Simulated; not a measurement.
# Cr3Fe (Fm-3m): reference runs, part 2 of 2

The steps go on from the part before.

## 3. Single point, PBE, collinear spin, ferromagnetic start (atoms moved at random, drawn with an rms of 0.05 Å)

Input file input.yaml:

```yaml
crystal:
  lattice:
    - [0.0, 2.852756, 2.852756]
    - [2.852756, 0.0, 2.852756]
    - [2.852756, 2.852756, 0.0]
  atoms:
    - { symbol: Fe, position: [-0.004038, 0.000738, 0.006291], spin: 3.0 }
    - { symbol: Cr, position: [0.489697, 0.513402, 0.483326], spin: 3.0 }
    - { symbol: Cr, position: [0.231793, 0.252836, 0.252682], spin: 3.0 }
    - { symbol: Cr, position: [0.764434, 0.753075, 0.737391], spin: 3.0 }
hamiltonian:
  xc: pbe
  pseudopotentials: { kind: paw }
magnetization:
  spin_polarized: true
kpoints:
  mp_grid: { grid: [8, 8, 8] }
scf:
  occupations: { method: fermi_dirac, width: 0.05 }
output:
  forces: true
  stress: true
  eigenvalues: true
```

Potentials or basis: built-in PAW.

The run is started by

```
> dft run input.yaml --threads 2 --pin off --max-ram 5120MiB --backend cpu --events-out ev --progress --plain --runs-dir out
```

The program printed:

```text
Warning: RAYON_NUM_THREADS=2 ignored (pool sized by the plan → 2); use --threads N
Engine: dft, aarch64-unknown-linux-gnu
Pseudopotentials: kind: paw
Pseudopotential: Fe, paw, valence charge 16, recommended cutoff 420 eV (normal), Fe.paw
Pseudopotential: Cr, paw, valence charge 14, recommended cutoff 420 eV (normal), Cr.paw
Functional definition: PBE
  parameter kappa = 0.804
  parameter beta = 0.06672455060314922
  exchange = pbe_x(kappa = kappa, mu = beta*pi^2/3)
  correlation = pbe_c(beta = beta)
Crystal: 4 atoms, lattice volume = 46.433 Å³
Basis set: ecut = 420 eV, 893 PW (Γ), exchange–correlation on 54×54×54 points (8 copies of the dense FFT grid, shifted against one another)
Bands: 42, of which v1, the nominal top of the filled ones, is band 29 counted from 1 (28 counted from 0)
Symmetry: 1 space group operations
Space group: P1 (ITA 1), of the structure as read, at distance tolerance 3.6e-5 Å
Magnetic group: BNS 1.1 (UNI 1), of the structure as read, at distance tolerance 3.6e-5 Å
k-points: 260 of 512 (time reversal used)
Non-local potential: Fe, projectors of the file, l = 0: 3, l = 1: 2, l = 2: 3, l = 3: 1
Non-local potential: Cr, projectors of the file, l = 0: 3, l = 1: 2, l = 2: 3, l = 3: 1
PAW form: soft (Blöchl's): semilocal exchange-correlation on the pseudo side does not see the compensation charge
PAW one-centre angular grid: Fe, 590 points (default); XC on 64 Gauss nodes
PAW one-centre angular grid: Cr, 590 points (default); XC on 64 Gauss nodes
Initial density: superposition of atomic densities (chi_scale 0.1, normalization cell)
Starting moments: Σ|m| = 12 μB on 4 of 4 sites
Initial wavefunctions: pseudopotential atomic-orbital guess
Functional: x = pbe(κ = 0.804, μ = 0.2195149727645171), c = pbe(β = 0.06672455060314922)
SCF iter   1: F=—  HF=-14622.643444 eV  |F-HF|=—  |Δ(HF+E_count)|=         —  Δρ=3.03e-1 (↑3.03e-1 ↓1.29e-1)  dr2=2.12e1  dr2_m=1.77e1  M=2.334 μB ∫|m|=2.353 μB  β_m=0.30  ethr=3.10e-3  ⟨swp⟩=4.4  Hψ=66091  notcnv=0
Mixer restart at iter 1: flushing history
preconditioner: auto → Kerker (q_TF=auto, 2.831 Å⁻¹)  [metal: Δε(μ)=0.003 eV  Ē_g=6.678 eV  σ=0.050 eV  W_gap=0.02  n_scr=14 (ndim 8)  ℏωp=27.8 eV  f_vac=0.000  D(μ)=4.36/eV (n_scr^D=58)]
[... 10 lines left out ...]
SCF iter  11: F=-14613.186522 eV  HF=-14613.186700 eV  |F-HF|=1.77e-4  |Δ(HF+E_count)|=   9.55e-6  Δρ=5.37e-4 (↑3.81e-4 ↓5.37e-4)  dr2=3.05e-4  dr2_m=1.34e-5  M=2.049 μB ∫|m|=2.354 μB  β_m=0.92  ethr=9.97e-9  ⟨swp⟩=2.8  Hψ=39084  notcnv=0  defer=1281
SCF iter  12: F=-14613.186628 eV  HF=-14613.186784 eV  |F-HF|=1.56e-4  |Δ(HF+E_count)|=   8.39e-5  Δρ=3.33e-4 (↑2.97e-4 ↓3.33e-4)  dr2=1.07e-4  dr2_m=1.46e-5  M=2.051 μB ∫|m|=2.322 μB  β_m=0.82  ethr=9.97e-9  ⟨swp⟩=3.0  Hψ=44199  notcnv=0  defer=1281
SCF iter  13: F=-14613.186734 eV  HF=-14613.186737 eV  |F-HF|=3.10e-6  |Δ(HF+E_count)|=   4.72e-5  Δρ=1.19e-4 (↑1.19e-4 ↓1.17e-4)  dr2=1.31e-6  dr2_m=5.54e-6  M=2.052 μB ∫|m|=2.316 μB  β_m=0.91  ethr=9.97e-9  ⟨swp⟩=2.0  Hψ=37161  notcnv=0  defer=1281
SCF iter  14: F=-14613.186736 eV  HF=-14613.186739 eV  |F-HF|=2.67e-6  |Δ(HF+E_count)|=   2.02e-6  Δρ=8.68e-5 (↑8.68e-5 ↓5.13e-5)  dr2=5.62e-6  dr2_m=8.05e-7  M=2.053 μB ∫|m|=2.295 μB  β_m=0.95  ethr=2.26e-9  ⟨swp⟩=2.9  Hψ=42131  notcnv=0  defer=1281
SCF iter  15: F=-14613.186739 eV  HF=-14613.186740 eV  |F-HF|=1.08e-6  |Δ(HF+E_count)|=   9.75e-7  Δρ=3.22e-5 (↑3.22e-5 ↓2.26e-5)  dr2=1.17e-6  dr2_m=3.84e-8  M=2.053 μB ∫|m|=2.288 μB  β_m=0.72  ethr=2.26e-9  ⟨swp⟩=2.0  Hψ=35571  notcnv=0  defer=1281
SCF iter  16: F=-14613.186740 eV  HF=-14613.186740 eV  |F-HF|=1.13e-9  |Δ(HF+E_count)|=   1.25e-7  Δρ=9.78e-6 (↑9.78e-6 ↓6.13e-6)  dr2=1.27e-8  dr2_m=2.29e-8  M=2.053 μB ∫|m|=2.287 μB  β_m=0.86  ethr=2.02e-9  ⟨swp⟩=2.4  Hψ=31335  notcnv=0  defer=1281
SCF iter  17: F=-14613.186740 eV  HF=-14613.186740 eV  |F-HF|=8.85e-9  |Δ(HF+E_count)|=   3.41e-9  Δρ=8.22e-6 (↑3.43e-6 ↓8.22e-6)  dr2=1.35e-8  dr2_m=1.30e-8  M=2.053 μB ∫|m|=2.289 μB  β_m=0.93  ethr=2.19e-11  ⟨swp⟩=2.8  Hψ=41255  notcnv=0  defer=1281
SCF iter  18: F=-14613.186740 eV  HF=-14613.186740 eV  |F-HF|=1.38e-9  |Δ(HF+E_count)|=   7.00e-9  Δρ=2.19e-6 (↑1.10e-6 ↓2.19e-6)  dr2=1.97e-9  dr2_m=9.26e-10  M=2.053 μB ∫|m|=2.288 μB  β_m=0.96  ethr=2.19e-11  ⟨swp⟩=2.2  Hψ=34662  notcnv=0  defer=1281
SCF iter  19: F=-14613.186740 eV  HF=-14613.186740 eV  |F-HF|=3.09e-8  |Δ(HF+E_count)|=   2.32e-9  Δρ=4.10e-6 (↑3.94e-6 ↓4.10e-6)  dr2=3.14e-8  dr2_m=1.42e-10  M=2.053 μB ∫|m|=2.288 μB  ethr=3.39e-12  ⟨swp⟩=6.6  Hψ=75986  notcnv=0
SCF 1 converged in 19 iterations: F = -14613.186740 eV  dr2 = 3.14e-8
at 1 of the mixer's solves, the last at iteration 10, it left a direction of its history that read negative out of its fit and stepped the other way along it
SCF converged after 19 iterations
Magnetization: 2.0532 μB (30.0266 up, 27.9734 down)
Absolute magnetization: 2.2881 μB (∫|ρ↑−ρ↓|, with the PAW one-centre terms)
Spin contamination: 0.1403 ħ² per cell (⟨S²⟩ above its minimum at these occupations)
Per-site moments (μB) at R_I (Å): [(1.6113839058872044, 0.9935853548342077), (-0.05741915684325429, 0.9856758550263627), (0.2555976448640604, 0.9978940831078805), (0.2549305771786309, 0.9856758550263627)]
Free energy (F): -14613.186740 eV
Harris-Foulkes:  -14613.186740 eV  (|F-HF|=3.09e-8)
Internal energy: -14613.145611 eV  (E = F + TS)
E sigma→0 (E₀):  -14613.166175 eV
Entropy (-TS):   -0.041129 eV (-10.282 meV/atom)
Fermi energy:    19.056973 eV
--- Per-component energies (eV) ---
  E_band       = -654.990793
  E_kinetic    = 1381.469791
  E_local      = -5666.604582  (includes V_loc(G=0)·N_el)
  E_nonlocal   = 451.394192
  E_hartree    = 2440.732672
  E_xc         = -538.679670
  E_vxc        = -688.728030  (∫ρ·V_xc dr)
  E_paw        = -4949.079643  (= ΣΔE_a)
  E_vpaw       = -1013.995027  (= ΣTr[D̂ρ^β])
  E_aug_tail   = 0.001712  (compensation charges beyond the density's cutoff)
  E_ewald      = -7732.380083
  E_smearing   = -0.041129  (= −TS)
  E_closure    = 0.000000  (closes the sum)
  Σ components = -14613.186740   (vs F -14613.186740, Δ=0.00e0)
--- Forces (eV/Å), atoms counted from 1 ---
  atom   1  Fe    -0.17797688    -0.45278833     0.09547572
  atom   2  Cr     0.13428886     0.63382559    -0.10148458
  atom   3  Cr    -0.21801562     0.18433496     0.53564197
  atom   4  Cr     0.26170700    -0.36535991    -0.52963242
  max |Σ_I F_I| component: 1.23e-5 eV/Å
--- Stress (GPa, compression-positive) ---
       -2.379531       0.820042       0.372150
        0.820042      -2.022154      -0.345462
        0.372150      -0.345462      -2.311861
  P = ⅓ Tr σ = -2.2378 GPa (-22.378 kbar)
--- Band table (eV; the first three rows and the last of 520) ---
  k-point 0 ↑: bands = ["-68.9171", "-52.8501", "-52.7561", "-52.4639", "-34.9821", "-34.9712", "-34.9560", "-24.2804", "-24.2294", "-24.2132", "-24.2020", "-24.1718", "-24.1635", "-23.7591", "-23.7366", "-23.6838", "10.9714", "14.5183", "14.5227", "16.1956", "16.2129", "16.2277", "16.5627", "16.5684", "16.6026", "17.8418", "17.8667", "17.9088", "18.6059", "18.6132", "20.4039", "20.4192", "20.4390", "20.4404", "20.8985", "20.9684", "20.9991", "28.5204", "28.5783", "28.6274", "28.6785", "28.7269"]
  k-point 1 ↑: bands = ["-68.9170", "-52.8446", "-52.7579", "-52.4678", "-34.9819", "-34.9713", "-34.9561", "-24.3014", "-24.2473", "-24.2347", "-24.1850", "-24.1630", "-24.1255", "-23.7650", "-23.7360", "-23.6833", "11.2220", "14.6417", "14.6442", "15.9848", "16.1601", "16.1666", "16.6263", "16.6348", "16.6581", "17.7918", "17.8412", "18.0129", "18.6317", "18.6462", "20.2459", "20.3462", "20.3946", "20.4050", "20.5426", "20.8789", "20.9007", "26.3045", "27.7631", "27.7972", "28.9389", "29.0438"]
  k-point 2 ↑: bands = ["-68.9170", "-52.8299", "-52.7632", "-52.4776", "-34.9817", "-34.9715", "-34.9563", "-24.3296", "-24.2699", "-24.2504", "-24.1600", "-24.1543", "-24.0953", "-23.7757", "-23.7291", "-23.6797", "11.9379", "14.9790", "14.9851", "15.7940", "16.1358", "16.1381", "16.3687", "16.6581", "16.6820", "17.5651", "17.6219", "18.4292", "18.7467", "18.7790", "19.3459", "20.0192", "20.2009", "20.2714", "20.3479", "20.7324", "20.7971", "24.0970", "27.2202", "27.2477", "28.4742", "28.5621"]
  k-point 259 ↓: bands = ["-67.0313", "-52.6095", "-52.4759", "-52.4424", "-33.1509", "-33.1373", "-33.1056", "-24.2262", "-24.1291", "-24.0885", "-23.8637", "-23.8569", "-23.8232", "-23.6847", "-23.6156", "-23.5776", "14.3126", "14.4494", "16.3511", "16.4200", "16.7119", "16.7471", "16.9469", "17.0306", "17.0514", "17.2152", "17.2591", "17.3437", "20.1543", "20.2129", "20.2534", "20.3136", "20.4283", "20.4836", "20.5974", "20.7095", "20.9294", "21.2339", "27.3875", "27.5478", "27.6676", "27.9262"]
```

Run time: 99 s. Hardware: 2 threads of Arm Neoverse V2, shared host; peak memory 0.98 GiB.

Results:

```
Free energy            : -14613.1867 eV
Pressure               : -2.2 GPa
Largest force          : 0.695 eV/Å
Band gap on the k mesh : none (metal or under the smearing width)
Net moment             : 2.05 μB per cell
Absolute moment        : 2.29 μB per cell
Site moments           : Fe +1.61; Cr -0.06, +0.26, +0.25 μB
```

Forces in eV/Å, atoms in the order of the input:
```
Fe  -0.178 -0.453  0.095
Cr   0.134  0.634 -0.101
Cr  -0.218  0.184  0.536
Cr   0.262 -0.365 -0.530
```

Stress tensor (GPa, compression positive):
```
-2.38  0.82  0.37
 0.82 -2.02 -0.35
 0.37 -0.35 -2.31
```
